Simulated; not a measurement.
# C₆H₁₀Si: trial inputs and their diagnosis

Aim: try 4 inputs for C₆H₁₀Si as typed, read how each ends, and find what has to change.

Program: an electronic-structure code, Gaussian basis. Level of theory: the settings change from run to run. These are calculated values, not measurements.

1 further run of the same task is left out (it didn't finish). Runs told in other sessions of the task aren't counted.

### 1 The relaxed structure

The structure was relaxed beforehand with PBE0-D4 in a triple-zeta def2 set.

17 atoms, charge 0, spin multiplicity 1.

Atoms are counted from 1 here; the program's logs count them from 0.

Bond lengths: C1–C2 1.330 Å, C1–H8 1.087 Å, C1–H9 1.087 Å, C2–Si3 1.865 Å, C2–H10 1.090 Å, Si3–C4 1.863 Å, Si3–C6 1.862 Å, Si3–H11 1.492 Å, C4–C5 1.330 Å, C4–H12 1.090 Å, C5–H13 1.087 Å, C5–H14 1.087 Å, C6–C7 1.330 Å, C6–H15 1.090 Å, C7–H16 1.087 Å, C7–H17 1.087 Å. Angles: C2–C1–H8 122.3°, C2–C1–H9 121.7°, H8–C1–H9 116.0°, C1–C2–Si3 123.7°, C1–C2–H10 118.0°, Si3–C2–H10 118.3°, C2–Si3–C4 109.4°, C2–Si3–C6 110.6°, C2–Si3–H11 108.9°, C4–Si3–C6 110.7°, C4–Si3–H11 110.1°, C6–Si3–H11 107.1°, Si3–C4–C5 123.6°, Si3–C4–H12 118.5°, C5–C4–H12 117.9°, C4–C5–H13 122.3°, C4–C5–H14 121.6°, H13–C5–H14 116.1° and more.

Coordinates:

```xyz
17

C     1.1333   -1.9932    1.4989
C     1.1265   -0.6628    1.4984
Si    0.5649    0.3691    0.0503
C     0.3981   -0.7159   -1.4553
C    -0.7031   -0.7801   -2.1987
C    -1.0494    1.2147    0.4350
C    -1.2135    2.5335    0.3734
H     1.4506   -2.5718    2.3625
H     0.8167   -2.5659    0.6312
H     1.4517   -0.1500    2.4032
H     1.5739    1.4402   -0.1988
H     1.2506   -1.3261   -1.7534
H    -0.7730   -1.4139   -3.0788
H    -1.5860   -0.1926   -1.9617
H    -1.8997    0.6059    0.7414
H    -0.4019    3.1943    0.0809
H    -2.1587    3.0143    0.6117
```

### 2 Try 1

Input file in.yaml:

```yaml
crystal:
  periodic: [false, false, false]
  atoms:
    - {symbol: C, position_ang: [1.133275, -1.993245, 1.498941]}
    - {symbol: C, position_ang: [1.126530, -0.662808, 1.498386]}
    - {symbol: Si, position_ang: [0.564894, 0.369111, 0.050299]}
    - {symbol: C, position_ang: [0.398122, -0.715872, -1.455308]}
    - {symbol: C, position_ang: [-0.703139, -0.780071, -2.198689]}
    - {symbol: C, position_ang: [-1.049358, 1.214661, 0.435045]}
    - {symbol: C, position_ang: [-1.213506, 2.533471, 0.373381]}
    - {symbol: H, position_ang: [1.450598, -2.571847, 2.362499]}
    - {symbol: H, position_ang: [0.816683, -2.565880, 0.631218]}
    - {symbol: H, position_ang: [1.451734, -0.150010, 2.403171]}
    - {symbol: H, position_ang: [1.573945, 1.440174, -0.198839]}
    - {symbol: H, position_ang: [1.250554, -1.326072, -1.753359]}
    - {symbol: H, position_ang: [-0.773000, -1.413914, -3.078778]}
    - {symbol: H, position_ang: [-1.586038, -0.192613, -1.961678]}
    - {symbol: H, position_ang: [-1.899698, 0.605878, 0.741393]}
    - {symbol: H, position_ang: [-0.401858, 3.194349, 0.080919]}
    - {symbol: H, position_ang: [-2.158738, 3.014288, 0.611699]}
basis:
  gaussian: {orbitals: aug-cc-pVTZ, final_grid: {core_spheres: 20, valence_spheres: 16, degree: 47}}
total_charge: 1
magnetization: {spin_polarized: true, initial_magnetization: 1}
hamiltonian: {xc: {name: HF}}
accuracy: high
```

Command:

```sh
> dft run in.yaml --threads 4 --pin off --events-out ev --progress --plain --max-ram 11315MiB
```

Standard output:

```text
Functional definition: HF
  name "HF"
  cite "Fock, Z. Phys. 61, 126 (1930) doi:10.1007/BF01340294"
  parent pbe
  exchange = exact_x
  correlation = 0
Error: with its integrals the run needs 16.10 GiB of memory, and 11.04 GiB are given
refused for memory
```

Wall time 0.1 s (4 threads of Arm Neoverse V2, shared host).

Diagnosis: The run ended at the input check. It says: «with its integrals the run needs 16.10 GiB of memory, and 11.04 GiB are given» The run needs more memory than it was given. It asks for 16.10 GiB, and 11.04 GiB are there. Fix: raise the memory limit. The input also asks for charge 1 and multiplicity 2, not those of the species named; set them back first.

### 3 Try 2

Input file in.yaml:

```yaml
crystal:
  periodic: [false, false, false]
  atoms:
    - {symbol: C, position_ang: [1.133275, -1.993245, 1.498941]}
    - {symbol: C, position_ang: [1.126530, -0.662808, 1.498386]}
    - {symbol: Si, position_ang: [0.564894, 0.369111, 0.050299]}
    - {symbol: C, position_ang: [0.398122, -0.715872, -1.455308]}
    - {symbol: C, position_ang: [-0.703139, -0.780071, -2.198689]}
    - {symbol: C, position_ang: [-1.049358, 1.214661, 0.435045]}
    - {symbol: C, position_ang: [-1.213506, 2.533471, 0.373381]}
    - {symbol: H, position_ang: [1.450598, -2.571847, 2.362499]}
    - {symbol: H, position_ang: [0.816683, -2.565880, 0.631218]}
    - {symbol: H, position_ang: [1.451734, -0.150010, 2.403171]}
    - {symbol: H, position_ang: [1.573945, 1.440174, -0.198839]}
    - {symbol: H, position_ang: [1.250554, -1.326072, -1.753359]}
    - {symbol: H, position_ang: [-0.773000, -1.413914, -3.078778]}
    - {symbol: H, position_ang: [-1.586038, -0.192613, -1.961678]}
    - {symbol: H, position_ang: [-1.899698, 0.605878, 0.741393]}
    - {symbol: H, position_ang: [-0.401858, 3.194349, 0.080919]}
    - {symbol: H, position_ang: [-2.158738, 3.014288, 0.611699]}
basis:
  gaussian: {orbitals: cc-pVTZ-PP}
total_charge: 1
magnetization: {spin_polarized: true, initial_magnetization: 1}
hamiltonian: {xc: {name: PBE}, dispersion: d3bjatm}
```

Launched as before.

Standard output:

```text
Functional definition: PBE
  name "PBE"
  cite "Perdew, Burke & Ernzerhof, Phys. Rev. Lett. 77, 3865 (1996) doi:10.1103/PhysRevLett.77.3865"
  parent pbe
  parameter kappa = 0.804
  parameter beta = 0.06672455060314922
  exchange = pbe_x(kappa = kappa, mu = beta*pi^2/3)
  correlation = pbe_c(beta = beta)
Error: <dir> the basis set cc-pVTZ-PP has no functions for C
```

Wall time 0.05 s (4 threads of Arm Neoverse V2, shared host).

What is wrong: The program refused the input. The basis set is misnamed or doesn't suit the job. It also asks for charge 1 and multiplicity 2, another species or state than the molecule above. To mend it, name an orbital basis set that the library holds for every element here, and set charge and spin to those of the species named.

### 4 Try 3

Input file in.yaml:

```yaml
crystal:
  periodic: [false, false, false]
  atoms:
    - {symbol: C, position_ang: [0.679965, -1.395272, 0.899364]}
    - {symbol: C, position_ang: [0.788571, -0.397685, 1.048870]}
    - {symbol: Si, position_ang: [0.338936, 0.258378, 0.030180]}
    - {symbol: C, position_ang: [0.238873, -0.429523, -0.873185]}
    - {symbol: C, position_ang: [-0.492197, -0.546050, -1.319214]}
    - {symbol: C, position_ang: [-0.629615, 0.850263, 0.304531]}
    - {symbol: C, position_ang: [-0.728103, 1.773430, 0.224029]}
    - {symbol: H, position_ang: [1.015419, -1.800293, 1.653749]}
    - {symbol: H, position_ang: [0.571678, -1.539528, 0.441853]}
    - {symbol: H, position_ang: [0.871040, -0.105007, 1.682219]}
    - {symbol: H, position_ang: [1.101761, 0.864105, -0.139188]}
    - {symbol: H, position_ang: [0.875388, -0.795643, -1.227351]}
    - {symbol: H, position_ang: [-0.463800, -0.848348, -2.155144]}
    - {symbol: H, position_ang: [-0.951623, -0.115568, -1.373175]}
    - {symbol: H, position_ang: [-1.329789, 0.363527, 0.444836]}
    - {symbol: H, position_ang: [-0.241115, 1.916610, 0.048551]}
    - {symbol: H, position_ang: [-1.511116, 1.808573, 0.367019]}
basis:
  gaussian: {orbitals: def2-TZVP}
hamiltonian: {xc: {name: LC-wPBE}}
```

Same command.

Standard output (excerpt; [...] marks lines left out):

```text
Functional definition: LC-wPBE
  name "LC-wPBE"
  cite "Vydrov & Scuseria, J. Chem. Phys. 125, 234109 (2006) doi:10.1063/1.2409292"
  cite "Heyd & Scuseria, J. Chem. Phys. 120, 7274 (2004) doi:10.1063/1.1668634"
  cite "Ernzerhof & Perdew, J. Chem. Phys. 109, 3313 (1998) doi:10.1063/1.476928"
  cite "Perdew, Burke & Ernzerhof, Phys. Rev. Lett. 77, 3865 (1996) doi:10.1103/PhysRevLett.77.3865"
  parent pbe
[...]
1772 factors; their error is unknown
604 factors; integrals over basis functions are off by at most 7.2e-6 eV
[...]
mean field -14095.89732501 eV, -518.0146721517 hartree, gradient 6.1e-5 eV, S^2 0.000000; 0 other end points of the search recorded, 0 dependent functions left out
reference -14095.89732502 eV, -518.0146721520 hartree; 30, 30 occupied and 253, 253 virtual orbitals, 1772 factors
Total energy: -14095.89732502 eV, -518.0146721520 hartree
```

Run time: 4.2 s. Hardware: 4 threads of Arm Neoverse V2, shared host; peak memory 0.73 GiB.

What is wrong: It ended without an error, which proves nothing about the input. The geometry is squeezed well below its size. The shortest distance is 0.49 Å (C1–H9), against 1.09 Å in the relaxed molecule. Its energy is no property of the relaxed molecule. Cure: use the relaxed coordinates.

### 5 Try 4

Input file in.yaml:

```yaml
crystal:
  periodic: [false, false, false]
  atoms:
    - {symbol: C, position_ang: [2.293749, -4.034329, 3.033856]}
    - {symbol: C, position_ang: [2.280097, -1.341524, 3.032734]}
    - {symbol: Si, position_ang: [1.143345, 0.747082, 0.101806]}
    - {symbol: C, position_ang: [0.805799, -1.448925, -2.945543]}
    - {symbol: C, position_ang: [-1.423153, -1.578864, -4.450148]}
    - {symbol: C, position_ang: [-2.123900, 2.458474, 0.880530]}
    - {symbol: C, position_ang: [-2.456135, 5.127745, 0.755723]}
    - {symbol: H, position_ang: [2.936010, -5.205418, 4.781697]}
    - {symbol: H, position_ang: [1.652967, -5.193341, 1.277586]}
    - {symbol: H, position_ang: [2.938309, -0.303620, 4.864017]}
    - {symbol: H, position_ang: [3.185665, 2.914913, -0.402451]}
    - {symbol: H, position_ang: [2.531121, -2.683970, -3.548798]}
    - {symbol: H, position_ang: [-1.564552, -2.861761, -6.231446]}
    - {symbol: H, position_ang: [-3.210141, -0.389850, -3.970436]}
    - {symbol: H, position_ang: [-3.844989, 1.226297, 1.500580]}
    - {symbol: H, position_ang: [-0.813360, 6.465363, 0.163779]}
    - {symbol: H, position_ang: [-4.369285, 6.100918, 1.238079]}
basis:
  gaussian: {orbitals: cc-pVTZ-DK}
total_charge: 1
magnetization: {spin_polarized: true, initial_magnetization: 1}
hamiltonian: {xc: {name: B3LYP}, dispersion: d3bj}
output: {forces: true}
```

The command is unchanged.

Standard output:

```text
Functional definition: B3LYP
  name "B3LYP"
  cite "Stephens, Devlin, Chabalowski & Frisch, J. Phys. Chem. 98, 11623 (1994) doi:10.1021/j100096a001"
  cite "Becke, Phys. Rev. A 38, 3098 (1988) doi:10.1103/PhysRevA.38.3098"
  cite "Lee, Yang & Parr, Phys. Rev. B 37, 785 (1988) doi:10.1103/PhysRevB.37.785"
  cite "Vosko, Wilk & Nusair, Can. J. Phys. 58, 1200 (1980) doi:10.1139/p80-159"
  parameter a0 = 0.2
  parameter ax = 0.72
  parameter ac = 0.81
  exchange = (1 - a0 - ax)*slater_x + ax*b88_x + a0*exact_x
  correlation = (1 - ac)*vwn_rpa_c + ac*lyp_c
1875 factors; their error is unknown
mean field evaluation 1: about -14170.2162 eV, gradient 5.5e1 eV
mean field evaluation 2: about -13896.6152 eV, gradient 1.3e2 eV
mean field evaluation 4: about -13900.6110 eV, gradient 1.4e2 eV
mean field evaluation 8: about -14172.8459 eV, gradient 5.1e1 eV
mean field evaluation 16: about -14210.3647 eV, gradient 1.1e0 eV
mean field evaluation 32: about -14210.8510 eV, gradient 2.5e-5 eV
mean field evaluation 64: about -14210.3735 eV, gradient 5.0e-1 eV
mean field evaluation 96: about -14205.4748 eV, gradient 1.0e1 eV
mean field evaluation 128: about -14210.8310 eV, gradient 1.2e0 eV
Error: SIGTERM received: run cancelled behind 153 evaluations of the mean field
```

Run time: 91 s. Hardware: 4 threads of Arm Neoverse V2, shared host.

Diagnosis: The run hit its time limit. The geometry is stretched to more than twice its size. The shortest distance is 2.20 Å (C5–H14), against 1.09 Å in the relaxed molecule. It also asks for charge 1 and multiplicity 2, another species or state than the molecule above. Its coordinates are also moved off the relaxed structure (shortest distance 2.20 Å, against 1.09 Å), and have to be restored too. To mend it, use the relaxed coordinates, and set charge and spin to those of the species named.

### 6 Summary

```tsv
try	level	ended	cause	time
1	HF/aug-cc-pVTZ	refused	the run needs more memory than it was given	0.1 s
2	PBE/cc-pVTZ-PP	refused	the basis set is misnamed or doesn't suit the job	0.05 s
3	LC-wPBE/def2-TZVP	converged	the geometry is squeezed well below its size	4.2 s
4	B3LYP/cc-pVTZ-DK	timeout	the geometry is stretched to more than twice its size	91 s
```

2 refused, 1 converged, 1 timeout. A refusal costs next to no computing time. The dangerous case is the input that converges on a wrong geometry, charge, spin, basis or grid: often only a look at the input shows it.
